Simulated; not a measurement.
## Cu3O2: single point with PBE0

Cu3O2:

```xyz
5
Lattice="-2.0230 2.0230 3.6736 2.0230 -2.0230 3.6736 2.0230 2.0230 -3.6736" Properties=species:S:1:pos:R:3 pbc="T T T"
Cu    0.0000    0.0000    0.0000
Cu    0.0000    2.0230    1.8368
Cu    2.0230    0.0000    1.8368
O     0.0000    2.0230    0.0000
O     2.0230    0.0000    0.0000
```

The cell comes from a database or a generator and needn't be the stable form of this composition.

```
Program             : unnamed code
Task                : single point
Functional          : PBE0
Potentials or basis : built-in PAW
Cutoff              : 420 eV (not typed: the program's choice for these potentials)
k mesh              : 6 × 6 × 6
Occupations         : fermi-dirac, width 0.05 eV
Spin                : no spin polarisation
```

```json
{"Pressure": "-2.4 GPa", "Band gap on the k mesh": "none (metal or under the smearing width)"}
```

Stress tensor (GPa, compression positive):
```
-1.33  0.00  0.00
 0.00 -1.33  0.00
 0.00  0.00 -4.41
```

Levels at points of the mesh, in eV from the Fermi level:
| k point | band 32 | band 33 | band 34 | band 35 | band 36 | band 37 |
| --- | --- | --- | --- | --- | --- | --- |
| (0.00, 0.00, 0.00) | -2.79 | -2.08 | -2.08 | 0.81 | 1.88 | 6.64 |
| (0.00, 0.00, -0.50) | -1.76 | -1.58 | -0.93 | 1.57 | 2.19 | 5.04 |
| (0.00, -0.50, 0.00) | -2.38 | -2.01 | -1.89 | -0.57 | 4.30 | 4.81 |
| (-0.50, -0.50, -0.50) | -2.98 | -1.90 | -1.38 | -1.38 | 4.95 | 6.49 |

It took 60 s on 1 × NVIDIA H100 80GB HBM3 with 2 threads of AMD EPYC 7R13 Processor (Zen 3), on a shared host, peak memory 3 GiB.

Caveat: the k mesh is coarse (spacing up to 0.37 Å⁻¹), so the values aren't converged, least of all with exact exchange; the pressure holds a Pulay correction of +0.5 GPa for the finite cutoff; an odd number of electrons without spin polarisation forces a metal; a magnetic or distorted state may lie lower; the run has no spin polarisation; the PAW data sets come from PBE, with cores solved anew for the run's functional, which leaves a small shift of forces and pressure; the thresholds are loose for stress.
